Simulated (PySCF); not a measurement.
# GeO (SMILES [O]=[Ge]) at TDA-B3LYP/aug-cc-pVDZ (spin of roots singlet)

Wanted: the excited states of GeO. 

Program for the calculation: PySCF 2.14.0.

4 further runs of the same task are left out: 4 set aside as unsound or not needed.

## (1) The molecule

The species is GeO (2 atoms), meant as a singlet with charge 0. As SMILES, `[O]=[Ge]`. The shape is that of a PBE0-D4/def2-TZVP optimisation.

Bond lengths: O1–Ge2 1.623 Å.

## (2) The vertical excitations at TDA-B3LYP/aug-cc-pVDZ (spin of roots singlet)

The input, run.py:

```python
from pyscf import gto, dft, tdscf

mol = gto.M(
    atom='''
O    0.000000   0.000000  -0.023040
Ge   0.000000   0.000000   1.599530
''',
    verbose=4,
    basis='aug-cc-pvdz',
    max_memory=1860,
)

mf = dft.RKS(mol)
mf.xc = 'b3lyp'
mf.grids.level = 4
mf.conv_tol = 1e-10
mf.kernel()
if not mf.converged:
    mf = mf.newton().run(mf.mo_coeff, mf.mo_occ)

etot = mf.e_tot
print('Final energy', etot)

td = mf.TDA()
td.nstates = 12
td.kernel()
td.analyze()
roots = td.e * 27.211386
osc = td.oscillator_strength()
print('state   eV      nm      f')
for i, (w, f) in enumerate(zip(roots, osc), 1):
    print('%3d %9.4f %8.1f %9.5f' % (i, w, 1239.842 / w, f))
```

The run is started by

```
OMP_NUM_THREADS=1 python run.py
```

What it wrote:

```text
PySCF version 2.14.0

[INPUT] num. atoms = 2
[INPUT] num. electrons = 40
[INPUT] charge = 0
[INPUT] spin (= nelec alpha-beta = 2S) = 0
[INPUT] symmetry False subgroup None
[INPUT] Mole.unit = angstrom
[INPUT] Symbol           X                Y                Z      unit          X                Y                Z       unit  Magmom
[INPUT]  1 O      0.000000000000   0.000000000000  -0.023040000000 AA    0.000000000000   0.000000000000  -0.043539289910 Bohr   0.0
[INPUT]  2 Ge     0.000000000000   0.000000000000   1.599530000000 AA    0.000000000000   0.000000000000   3.022673628026 Bohr   0.0

nuclear repulsion = 83.4906142696586
number of shells = 17
number of NR pGTOs = 121
number of NR cGTOs = 59
basis = aug-cc-pvdz
ecp = {}

******** <class 'pyscf.dft.rks.RKS'> ********
method = RKS
initial guess = minao
damping factor = 0
level_shift factor = 0
DIIS = <class 'pyscf.scf.diis.CDIIS'>
diis_start_cycle = 1
diis_space = 8
diis_damp = 0
SCF conv_tol = 1e-10
SCF conv_tol_grad = None
SCF max_cycles = 50
direct_scf = True
direct_scf_tol = 1e-13
XC library pyscf.dft.libxc version 7.0.0
    S. Lehtola, C. Steigemann, M. J.T. Oliveira, and M. A.L. Marques.,  SoftwareX 7, 1–5 (2018)
XC functionals = b3lyp
    P. J. Stephens, F. J. Devlin, C. F. Chabalowski, and M. J. Frisch.,  J. Phys. Chem. 98, 11623 (1994)
radial grids:
    Treutler-Ahlrichs [JCP 102, 346 (1995); DOI:10.1063/1.469408] (M4) radial grids

[... 34 lines left out ...]
converged SCF energy = -2152.25732074001
Final energy -2152.257320740005
[... 51 lines left out ...]
      19 -> 23       -0.10352
      19 -> 24       -0.35486
      18 -> 21        0.21087
      18 -> 22       -0.15423
      18 -> 26        0.11390
      19 -> 21        0.15423
      19 -> 22        0.21087
      19 -> 25        0.11390
      20 -> 23       -0.44503
      20 -> 27       -0.28068

** Transition electric dipole moments (AU) **
state          X           Y           Z        Dip. S.      Osc.
  1         0.0000      0.0000      0.0000      0.0000      0.0000
  2         0.0000     -0.0000     -0.0000      0.0000      0.0000
  3        -0.0000      0.0000     -0.0000      0.0000      0.0000
[... 8 lines of this table left out ...]
 12         0.0000     -0.0000      1.5087      2.2763      0.4664

** Transition velocity dipole moments (imaginary part, AU) **
state          X           Y           Z        Dip. S.      Osc.
  1         0.0000      0.0000     -0.0000      0.0000      0.0000
  2         0.0000     -0.0000     -0.0000      0.0000      0.0000
  3        -0.0000      0.0000     -0.0000      0.0000      0.0000
[... 8 lines of this table left out ...]
 12         0.0000     -0.0000      0.2343      0.0549      0.1190

** Transition magnetic dipole moments (imaginary part, AU) **
state          X           Y           Z
  1         0.0000     -0.0000     -0.0000
  2        -0.0000     -0.0000      0.0000
  3         0.0000      0.0000     -0.0000
[... 8 lines of this table left out ...]
 12         0.0000      0.0000      0.0000
state   eV      nm      f
  1    4.7108    263.2   0.00000
  2    4.9910    248.4   0.00000
  3    4.9910    248.4   0.00000
[... 8 lines of this table left out ...]
 12    8.3630    148.3   0.46639
```

Wall time 27 s (1 thread of Intel Xeon at 2.70GHz, shared host); peak memory 0.34 GiB.

The roots found:

| excited state | energy (eV) | strength |
| --- | --- | --- |
| 1 | 4.711 | 0.0000 |
| 2 | 4.991 | 0.0000 |
| 3 | 4.991 | 0.0000 |
| 4 | 5.013 | 0.0526 |
| 5 | 5.013 | 0.0526 |
| 6 | 7.052 | 0.0028 |
| 7 | 7.782 | 0.0432 |
| 8 | 7.782 | 0.0432 |
| 9 | 8.058 | 0.0256 |
| 10 | 8.240 | 0.0554 |
| 11 | 8.240 | 0.0554 |
| 12 | 8.363 | 0.4664 |

## (3) Outcome

At TDA-B3LYP/aug-cc-pVDZ (spin of roots singlet):

| quantity | value |
| --- | --- |
| ground-state or mean-field energy | -2152.25732 Eh |
| dipole moment (B3LYP Kohn–Sham density) | 3.41 D |
| HOMO energy (B3LYP Kohn–Sham orbitals) | -8.40 eV |
| LUMO energy (B3LYP Kohn–Sham orbitals) | -2.39 eV |
| HOMO–LUMO gap (B3LYP Kohn–Sham orbitals) | 6.01 eV |
| lowest singlet excitation energy | 4.71 eV |

**Reading.** The brightest of the 12 transitions from the ground state lies at 8.36 eV (148 nm, f = 0.466); the lowest, at 4.71 eV, has f = 0.000.
